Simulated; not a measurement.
# Zr2Au: one candidate structure, part 2 of 3

Where does Zr2Au go from the start given, AlB2 type (P6/mmm, No. 191)?

DFT PBE, scalar-relativistic, plane waves, PAW.

## 5. The relaxation (candidate A)

input.yaml

```yaml
crystal:
  lattice:
    - [4.9082614137, 0.0, 0.0]
    - [-2.4541307069, 4.2506790727, 0.0]
    - [0.0, 0.0, 2.9075415705]
  atoms:
    - { symbol: Zr, position: [0.3333333333, 0.6666666667, 0.5] }
    - { symbol: Zr, position: [0.6666666667, 0.3333333333, 0.5] }
    - { symbol: Au, position: [0.0, 0.0, 0.0] }
basis:
  ecutwfc: 420
kpoints:
  mp_grid: { grid: [12, 12, 16] }
hamiltonian:
  xc: pbe
scf:
  occupations: { method: gaussian, width: 0.1 }
output:
  forces: true
  stress: true
  eigenvalues: true
relax:
  adjacent_minimum: "off"
  f_tol: 0.01
  max_steps: 80
  cell: { stress_tol: 0.05 }
```

On the command line:

```console
> dft run input.yaml --threads 1 --pin off --max-ram 2560MiB --backend cpu --events-out ev --progress --plain --runs-dir out
```

Output:

```text
Warning: RAYON_NUM_THREADS=1 ignored (pool sized by the plan → 1); use --threads N
Engine: dft, x86_64-unknown-linux-gnu
Pseudopotentials: kind: paw
Pseudopotential: Zr, paw, valence charge 12, recommended cutoff 420 eV (normal), Zr.paw
Pseudopotential: Au, paw, valence charge 19, recommended cutoff 420 eV (normal), Au.paw
Functional definition: PBE
  parameter kappa = 0.804
  parameter beta = 0.06672455060314922
  exchange = pbe_x(kappa = kappa, mu = beta*pi^2/3)
  correlation = pbe_c(beta = beta)
Crystal: 3 atoms, lattice volume = 60.661 Å³
Basis set: ecut = 420 eV, 1191 PW (Γ), exchange–correlation on 72×72×40 points (8 copies of the dense FFT grid, shifted against one another)
Bands: 26, of which v1, the nominal top of the filled ones, is band 22 counted from 1 (21 counted from 0)
Symmetry: 24 space group operations
Space group: P6/mmm (ITA 191), of the structure as read, at distance tolerance 3.9e-5 Å
k-points: 171 of 2304
Non-local potential: Zr, projectors of the file, l = 0: 3, l = 1: 2, l = 2: 2, l = 3: 2
Non-local potential: Au, projectors of the file, l = 0: 3, l = 1: 2, l = 2: 2, l = 3: 1
PAW form: soft (Blöchl's): semilocal exchange-correlation on the pseudo side does not see the compensation charge
PAW one-centre angular grid: Zr, 590 points (default); XC on 64 Gauss nodes
PAW one-centre angular grid: Au, 590 points (default); XC on 64 Gauss nodes
Initial density: superposition of atomic densities (neutral atoms: chi_scale 0, normalization atom), corrected by the library's trained network
Initial wavefunctions: pseudopotential atomic-orbital guess
Functional: x = pbe(κ = 0.804, μ = 0.2195149727645171), c = pbe(β = 0.06672455060314922)
SCF iter   1: F=—  HF=-21516.956253 eV  |F-HF|=—  |Δ(HF+E_count)|=         —  Δρ=7.61e-3  dr2=3.88e-2  ethr=1.77e-3  ⟨swp⟩=4.0  Hψ=15168  notcnv=0
preconditioner: auto → Kerker (q_TF=auto, 2.576 Å⁻¹)  [metal: Δε(μ)=0.003 eV  Ē_g=5.046 eV  σ=0.100 eV  W_gap=0.02  n_scr=14 (ndim 8)  ℏωp=20.8 eV  f_vac=0.000  D(μ)=4.07/eV (n_scr^D=44)]
SCF iter   2: F=—  HF=-21516.953272 eV  |F-HF|=—  |Δ(HF+E_count)|=   2.98e-3  Δρ=4.48e-3  dr2=1.19e-2  ethr=9.02e-5  ⟨swp⟩=1.0  Hψ=5814  notcnv=0
SCF iter   3: F=—  HF=-21516.951824 eV  |F-HF|=—  |Δ(HF+E_count)|=   1.45e-3  Δρ=9.20e-4  dr2=5.63e-4  ethr=2.77e-5  ⟨swp⟩=2.2  Hψ=5647  notcnv=0
SCF iter   4: F=—  HF=-21516.951817 eV  |F-HF|=—  |Δ(HF+E_count)|=   7.79e-6  Δρ=2.80e-4  dr2=3.19e-5  ethr=1.31e-6  ⟨swp⟩=2.1  Hψ=5908  notcnv=0
SCF iter   5: F=—  HF=-21516.951820 eV  |F-HF|=—  |Δ(HF+E_count)|=   3.60e-6  Δρ=5.26e-5  dr2=1.78e-6  ethr=7.42e-8  ⟨swp⟩=2.4  Hψ=6893  notcnv=0
SCF iter   6: F=—  HF=-21516.951820 eV  |F-HF|=—  |Δ(HF+E_count)|=   3.85e-8  Δρ=1.19e-5  dr2=1.05e-7  ethr=4.15e-9  ⟨swp⟩=2.0  Hψ=6027  notcnv=0
SCF iter   7: F=-21516.951820 eV  HF=-21516.951820 eV  |F-HF|=2.26e-9  |Δ(HF+E_count)|=   2.24e-9  Δρ=2.37e-6  dr2=4.66e-9  ethr=2.33e-10  ⟨swp⟩=4.2  Hψ=14071  notcnv=0
SCF 1 converged in 7 iterations: F = -21516.951820 eV  dr2 = 4.66e-9
relax step   1: F+E_penalty+E_count = -21516.95182028 eV  Δ(F+E_penalty+E_count) = +0.000e0 eV  max|allowed force component| = 4.934e-17 eV/Å  Δτ_max = 0.0000 Å  P = +0.117 GPa  Ω = 60.661 Å³  (7 SCF iters, dr2 threshold 1.00e-7 eV, accepted)
Crystal: 3 atoms, lattice volume = 60.800 Å³
Basis set: ecut = 420 eV, 1215 PW (Γ), exchange–correlation on 72×72×40 points (8 copies of the dense FFT grid, shifted against one another)
Initial density: handed on by an earlier stage of this run
Initial wavefunctions: those handed on with the density
iter 1 solved again at ethr=2.96e-5 eV; its pass at ethr=3.10e-3 eV (dr2=1.27e-2 eV) is discarded
SCF iter   1: F=—  HF=-21516.964198 eV  |F-HF|=—  |Δ(HF+E_count)|=         —  Δρ=4.37e-3  dr2=1.28e-2  ethr=2.96e-5  ⟨swp⟩=1.0  Hψ=25032  notcnv=0
preconditioner: auto → Kerker (q_TF=auto, 2.575 Å⁻¹)  [metal: Δε(μ)=0.003 eV  Ē_g=4.984 eV  σ=0.100 eV  W_gap=0.02  n_scr=14 (ndim 8)  ℏωp=20.8 eV  f_vac=0.000  D(μ)=3.97/eV (n_scr^D=44)]
SCF iter   2: F=—  HF=-21516.961745 eV  |F-HF|=—  |Δ(HF+E_count)|=   2.45e-3  Δρ=2.40e-3  dr2=4.10e-3  ethr=2.96e-5  ⟨swp⟩=1.0  Hψ=4447  notcnv=0
SCF iter   3: F=—  HF=-21516.960565 eV  |F-HF|=—  |Δ(HF+E_count)|=   1.18e-3  Δρ=3.22e-4  dr2=9.97e-5  ethr=9.54e-6  ⟨swp⟩=2.3  Hψ=6521  notcnv=0
SCF iter   4: F=—  HF=-21516.960539 eV  |F-HF|=—  |Δ(HF+E_count)|=   2.61e-5  Δρ=1.53e-4  dr2=1.50e-5  ethr=2.32e-7  ⟨swp⟩=2.0  Hψ=5885  notcnv=0
SCF iter   5: F=—  HF=-21516.960535 eV  |F-HF|=—  |Δ(HF+E_count)|=   3.61e-6  Δρ=3.52e-5  dr2=9.99e-7  ethr=3.49e-8  ⟨swp⟩=2.1  Hψ=6301  notcnv=0
SCF iter   6: F=-21516.960535 eV  HF=-21516.960535 eV  |F-HF|=4.73e-9  |Δ(HF+E_count)|=   1.14e-7  Δρ=7.27e-6  dr2=2.18e-8  ethr=6.98e-10  ⟨swp⟩=4.8  Hψ=15672  notcnv=0
SCF 2 converged in 6 iterations: F = -21516.960535 eV  dr2 = 2.18e-8
relax step   2: F+E_penalty+E_count = -21516.96053488 eV  Δ(F+E_penalty+E_count) = -8.715e-3 eV  max|allowed force component| = 6.476e-17 eV/Å  Δτ_max = 0.0000 Å  P = +0.040 GPa  Ω = 60.800 Å³  energy of the carried Pulay correction = -3.452e-5 eV  (6 SCF iters, dr2 threshold 3.00e-7 eV, accepted)
Crystal: 3 atoms, lattice volume = 60.856 Å³
iter 1 solved again at ethr=2.56e-7 eV; its pass at ethr=3.10e-3 eV (dr2=1.10e-4 eV) is discarded
SCF iter   1: F=—  HF=-21516.960549 eV  |F-HF|=—  |Δ(HF+E_count)|=         —  Δρ=2.69e-4  dr2=1.19e-4  ethr=2.56e-7  ⟨swp⟩=1.0  Hψ=17648  notcnv=0
preconditioner: auto → Kerker (q_TF=auto, 2.575 Å⁻¹)  [metal: Δε(μ)=0.003 eV  Ē_g=4.997 eV  σ=0.100 eV  W_gap=0.02  n_scr=14 (ndim 8)  ℏωp=20.7 eV  f_vac=0.000  D(μ)=4.02/eV (n_scr^D=44)]
SCF iter   2: F=—  HF=-21516.960534 eV  |F-HF|=—  |Δ(HF+E_count)|=   1.50e-5  Δρ=7.92e-5  dr2=8.32e-6  ethr=2.56e-7  ⟨swp⟩=2.1  Hψ=5338  notcnv=0
SCF iter   3: F=—  HF=-21516.960522 eV  |F-HF|=—  |Δ(HF+E_count)|=   1.18e-5  Δρ=4.24e-5  dr2=1.42e-6  ethr=1.94e-8  ⟨swp⟩=1.8  Hψ=5065  notcnv=0
SCF iter   4: F=—  HF=-21516.960522 eV  |F-HF|=—  |Δ(HF+E_count)|=   3.81e-7  Δρ=5.91e-6  dr2=2.63e-8  ethr=3.31e-9  ⟨swp⟩=2.0  Hψ=7972  notcnv=0
SCF iter   5: F=-21516.960522 eV  HF=-21516.960522 eV  |F-HF|=6.51e-10  |Δ(HF+E_count)|=   4.17e-9  Δρ=1.26e-6  dr2=1.36e-9  ethr=1.48e-11  ⟨swp⟩=4.4  Hψ=14617  notcnv=0
SCF 3 converged in 5 iterations: F = -21516.960522 eV  dr2 = 1.36e-9
relax step   3: F+E_penalty+E_count = -21516.96052244 eV  Δ(F+E_penalty+E_count) = +1.244e-5 eV  max|allowed force component| = 7.401e-17 eV/Å  Δτ_max = 0.0000 Å  P = -0.056 GPa  Ω = 60.856 Å³  energy of the carried Pulay correction = -4.573e-5 eV  (5 SCF iters, dr2 threshold 6.36e-9 eV, rejected (line search))
Crystal: 3 atoms, lattice volume = 60.821 Å³
iter 1 solved again at ethr=1.08e-7 eV; its pass at ethr=3.10e-3 eV (dr2=4.65e-5 eV) is discarded
SCF iter   1: F=—  HF=-21516.960550 eV  |F-HF|=—  |Δ(HF+E_count)|=         —  Δρ=1.72e-4  dr2=4.97e-5  ethr=1.08e-7  ⟨swp⟩=1.0  Hψ=17648  notcnv=0
preconditioner: auto → Kerker (q_TF=auto, 2.575 Å⁻¹)  [metal: Δε(μ)=0.004 eV  Ē_g=4.992 eV  σ=0.100 eV  W_gap=0.02  n_scr=14 (ndim 8)  ℏωp=20.8 eV  f_vac=0.000  D(μ)=4.02/eV (n_scr^D=44)]
SCF iter   2: F=—  HF=-21516.960542 eV  |F-HF|=—  |Δ(HF+E_count)|=   8.67e-6  Δρ=4.92e-5  dr2=3.67e-6  ethr=1.08e-7  ⟨swp⟩=2.1  Hψ=5289  notcnv=0
SCF iter   3: F=—  HF=-21516.960535 eV  |F-HF|=—  |Δ(HF+E_count)|=   6.60e-6  Δρ=2.66e-5  dr2=6.55e-7  ethr=8.53e-9  ⟨swp⟩=1.8  Hψ=5001  notcnv=0
SCF iter   4: F=—  HF=-21516.960535 eV  |F-HF|=—  |Δ(HF+E_count)|=   1.62e-7  Δρ=4.10e-6  dr2=1.45e-8  ethr=1.52e-9  ⟨swp⟩=2.0  Hψ=7968  notcnv=0
SCF iter   5: F=—  HF=-21516.960535 eV  |F-HF|=—  |Δ(HF+E_count)|=   2.99e-9  Δρ=9.06e-7  dr2=6.69e-10  ethr=3.37e-11  ⟨swp⟩=2.2  Hψ=6310  notcnv=0
SCF iter   6: F=-21516.960535 eV  HF=-21516.960535 eV  |F-HF|=7.28e-12  |Δ(HF+E_count)|=  1.31e-10  Δρ=2.35e-7  dr2=2.91e-11  ethr=1.00e-12  ⟨swp⟩=4.4  Hψ=21967  notcnv=0
SCF 4 converged in 6 iterations: F = -21516.960535 eV  dr2 = 2.91e-11
relax step   4: F+E_penalty+E_count = -21516.96053475 eV  Δ(F+E_penalty+E_count) = +1.322e-7 eV  max|allowed force component| = 8.018e-17 eV/Å  Δτ_max = 0.0000 Å  P = +0.005 GPa  Ω = 60.821 Å³  energy of the carried Pulay correction = -3.880e-5 eV  (6 SCF iters, accepted)
Initial wavefunctions: pseudopotential atomic-orbital guess (no wavefunctions were taken with the density)
iter 1 solved again at ethr=1.28e-8 eV; its pass at ethr=3.10e-3 eV (dr2=5.52e-6 eV) is discarded
SCF iter   1: F=—  HF=-21516.960551 eV  |F-HF|=—  |Δ(HF+E_count)|=         —  Δρ=1.25e-4  dr2=2.58e-7  ethr=1.28e-8  ⟨swp⟩=3.6  Hψ=28976  notcnv=0
preconditioner: auto → Kerker (q_TF=auto, 2.575 Å⁻¹)  [metal: Δε(μ)=0.002 eV  Ē_g=4.995 eV  σ=0.100 eV  W_gap=0.01  n_scr=14 (ndim 8)  ℏωp=20.8 eV  f_vac=0.000  D(μ)=4.02/eV (n_scr^D=44)]
SCF iter   2: F=—  HF=-21516.960567 eV  |F-HF|=—  |Δ(HF+E_count)|=   1.59e-5  Δρ=6.35e-5  dr2=6.55e-8  ethr=6.00e-10  ⟨swp⟩=1.2  Hψ=4500  notcnv=0
SCF iter   3: F=—  HF=-21516.960574 eV  |F-HF|=—  |Δ(HF+E_count)|=   6.97e-6  Δρ=1.03e-6  dr2=1.82e-10  ethr=1.52e-10  ⟨swp⟩=2.6  Hψ=7399  notcnv=0
SCF iter   4: F=-21516.960574 eV  HF=-21516.960574 eV  |F-HF|=7.28e-12  |Δ(HF+E_count)|=  6.48e-10  Δρ=3.11e-7  dr2=2.84e-11  ethr=1.00e-12  ⟨swp⟩=6.1  Hψ=20823  notcnv=0
SCF 5 converged in 4 iterations: F = -21516.960574 eV  dr2 = 2.84e-11
relax step   5: F+E_penalty+E_count = -21516.96057418 eV  Δ(F+E_penalty+E_count) = -3.943e-5 eV  max|allowed force component| = 5.089e-17 eV/Å  Δτ_max = 0.0000 Å  P = +0.005 GPa  Ω = 60.821 Å³  stress off target by 7.18e-3 GPa  SCF on the basis re-selected at this cell (its energy is not comparable with the rows above)  (4 SCF iters)
basis re-selected at this cell: Δ(F+E_penalty+E_count) = -3.943e-5 eV, ΔP = -0.000 GPa vs the last step (what re-selecting the basis moved, of the pressure what is left beyond the Pulay correction that the steps carried, after the strain that the cell walked since its last selection, with what the two solves' SCF thresholds leave and, on support functions, any second-order correction that the steps lacked; it is no measure of the basis error at this ecutwfc). This SCF's stress stands 7.18e-3 GPa from its target on what of the cell is left free (relax.cell.stress_tol is 5.00e-2 GPa) and its largest allowed force component is 5.09e-17 eV/Å (relax.f_tol is 1.00e-2 eV/Å): within both
SCF converged after 4 iterations
Free energy (F): -21516.960574 eV
Harris-Foulkes:  -21516.960574 eV  (|F-HF|=7.28e-12)
Internal energy: -21516.940453 eV  (E = F + TS)
E sigma→0 (E₀):  -21516.950514 eV
Entropy (-TS):   -0.020121 eV (-6.707 meV/atom)
Fermi energy:    16.591097 eV
--- Per-component energies (eV) ---
  E_band       = -422.340840
  E_kinetic    = 1271.807531
  E_local      = -3342.191272  (includes V_loc(G=0)·N_el)
  E_nonlocal   = 234.229161
  E_hartree    = 1296.736807
  E_xc         = -552.472681
  E_vxc        = -658.767032  (∫ρ·V_xc dr)
  E_paw        = -15613.858021  (= ΣΔE_a)
  E_vpaw       = -520.894137  (= ΣTr[D̂ρ^β])
  E_aug_tail   = 0.001468  (compensation charges beyond the density's cutoff)
  E_ewald      = -4811.193445
  E_smearing   = -0.020121  (= −TS)
  E_closure    = 0.000000  (closes the sum)
  Σ components = -21516.960574   (vs F -21516.960574, Δ=0.00e0)
--- Forces (eV/Å), atoms counted from 1 ---
  atom   1  Zr    -0.00000000    -0.00000000    -0.00000000
  atom   2  Zr     0.00000000     0.00000000     0.00000000
  atom   3  Au     0.00000000     0.00000000     0.00000000
  max |Σ_I F_I| component: 1.39e-17 eV/Å
--- Stress (GPa, compression-positive) ---
        0.007177       0.000000       0.000000
        0.000000       0.007177       0.000000
        0.000000      -0.000000       0.001201
  P = ⅓ Tr σ = 0.0052 GPa (0.052 kbar)
--- Band table (eV; the first three rows and the last of 171) ---
  k-point 0: bands = ["-89.3227", "-40.7179", "-40.7179", "-40.6529", "-32.2721", "-32.0136", "-10.7477", "-10.7477", "-9.8480", "-9.8480", "-9.5412", "-9.3479", "9.1296", "10.8647", "12.0188", "12.0188", "13.1218", "13.1218", "15.0228", "15.0901", "15.0901", "15.8947", "17.0982", "17.0982", "19.7017", "19.7017"]
  k-point 1: bands = ["-89.3225", "-40.7175", "-40.7175", "-40.6577", "-32.2658", "-32.0076", "-10.7406", "-10.7406", "-9.8428", "-9.8428", "-9.5979", "-9.3991", "9.2383", "10.9441", "12.0109", "12.0109", "12.9784", "12.9784", "15.1607", "15.2389", "15.2389", "16.0927", "17.0945", "17.0945", "19.4673", "19.4673"]
  k-point 2: bands = ["-89.3220", "-40.7163", "-40.7163", "-40.6712", "-32.2478", "-31.9906", "-10.7205", "-10.7205", "-9.8278", "-9.8278", "-9.7570", "-9.5430", "9.5555", "11.1710", "11.9856", "11.9856", "12.6463", "12.6463", "15.5576", "15.5864", "15.5864", "16.6741", "17.0660", "17.0660", "18.9624", "18.9624"]
  k-point 170: bands = ["-89.3182", "-40.7770", "-40.7071", "-40.7071", "-31.9800", "-31.9800", "-10.7478", "-10.7478", "-10.6703", "-10.1381", "-10.1381", "-9.5792", "11.2272", "11.2272", "11.5339", "12.3748", "12.3748", "14.8754", "14.8781", "14.8781", "15.1715", "16.9487", "16.9487", "18.8404", "19.0333", "20.1005"]
--- Relaxed structure (4 steps of the walk, 3 accepted, 1 SCFs on fresh bases) ---
  F+E_penalty+E_count = -21516.96057418 eV   max|allowed force component| = 5.089e-17 eV/Å   (the final SCF, on the basis selected at the relaxed cell)
  cell:  # Å, volume = 60.8213 Å³
    - [4.953545986764321, 2.9133788423208326e-11, -5.798339614141448e-19]
    - [-2.476772993407391, 4.28989666333779, 2.899169807100257e-19]
    - [-3.4348034969969146e-19, -2.3752601890676246e-35, 2.8621532515884938]
  atoms:
    - { symbol: Zr, position: [0.33333333333333337, 0.6666666666666667, 0.5000000000000001] }
    - { symbol: Zr, position: [0.6666666666666667, 0.33333333333333337, 0.5000000000000001] }
    - { symbol: Au, position: [6.084327180918437e-36, -1.2900410598791893e-35, -2.897817305224548e-70] }
```

Wall time 44 s (1 thread of Intel Xeon Platinum 8488C (Sapphire Rapids), shared host); peak memory 0.59 GiB.

Relaxation path:

| step | energy from step 1 (eV/cell) | largest force component (eV/Å) | pressure (GPa) | volume (Å³) |
| --- | --- | --- | --- | --- |
| 1 | 0.0000 | 0.0000 | 0.12 | 60.66 |
| 2 | -0.0087 | 0.0000 | 0.04 | 60.80 |
| 3 | -0.0087 | 0.0000 | -0.06 | 60.86 |
| 4 | -0.0087 | 0.0000 | 0.01 | 60.82 |
| 5 | -0.0088 | 0.0000 | 0.01 | 60.82 |

Step 1 is the start. Step 5 repeats the geometry before it on a plane-wave basis chosen anew for that cell, so its energy need not be comparable with the rows above. Step 3 was tried and not accepted.

|  | before | after | change |
| --- | --- | --- | --- |
| a (Å) | 4.908 | 4.954 | +0.9 % |
| b (Å) | 4.908 | 4.954 | +0.9 % |
| c (Å) | 2.908 | 2.862 | -1.6 % |
| volume (Å³/atom) | 20.22 | 20.27 | +0.3 % |
| shortest distance (Å) | 2.834 | 2.860 | +0.9 % |
| space group (0.01 Å) | P6/mmm | P6/mmm | same |

The run keeps the 24 symmetry operations of the start, so it could not have lowered the symmetry.

## 6. Stability test: the unmoved cell on a coarse mesh (candidate A)

input.yaml

```yaml
crystal:
  lattice:
    - [0.0, 0.0, -2.8621532516]
    - [2.4767729934, -4.2898966633, 0.0]
    - [-7.4303189801, -4.2898966634, 0.0]
  atoms:
    - { symbol: Zr, position: [0.5, 0.5, 0.8333333333] }
    - { symbol: Zr, position: [0.5, 1.0, 0.3333333333] }
    - { symbol: Zr, position: [0.5, 1.0, 0.6666666667] }
    - { symbol: Zr, position: [0.5, 0.5, 0.1666666667] }
    - { symbol: Au, position: [0.0, 0.0, 1.0] }
    - { symbol: Au, position: [0.0, 0.5, 0.5] }
basis:
  ecutwfc: 420
kpoints:
  mp_grid: { grid: [8, 6, 4] }
hamiltonian:
  xc: pbe
scf:
  occupations: { method: gaussian, width: 0.1 }
output:
  forces: true
  stress: true
  eigenvalues: true
```

On the command line:

```console
> dft run input.yaml --threads 1 --pin off --max-ram 2560MiB --backend cpu --events-out ev --progress --plain --runs-dir out
```

Output, cut to the lines that bear on the results:

```text
Warning: RAYON_NUM_THREADS=1 ignored (pool sized by the plan → 1); use --threads N
[...]
[... 4 set-up lines as earlier in the session ...]
[...]
Crystal: 6 atoms, lattice volume = 121.643 Å³
[...]
  atom   3  Zr    -0.01712671    -0.00988811    -0.00000000
  atom   4  Zr    -0.01712671    -0.00988811    -0.00000000
  atom   5  Au    -0.00000000     0.00000000    -0.00000000
  atom   6  Au     0.00000000     0.00000000    -0.00000000
[...]
--- Stress (GPa, compression-positive) ---
        0.346262      -0.009790       0.000000
       -0.009790       0.357567       0.000000
        0.000000       0.000000       0.006046
  P = ⅓ Tr σ = 0.2366 GPa (2.366 kbar)
--- Band table (eV; the first three rows and the last of 60) ---
[...]
```

It took 11 s on 1 thread of Intel Xeon Platinum 8488C (Sapphire Rapids), shared host; peak memory 0.62 GiB.

The cell is 2 times the relaxed one, so that distortions of longer period can show.

[end of part 2 of 3]
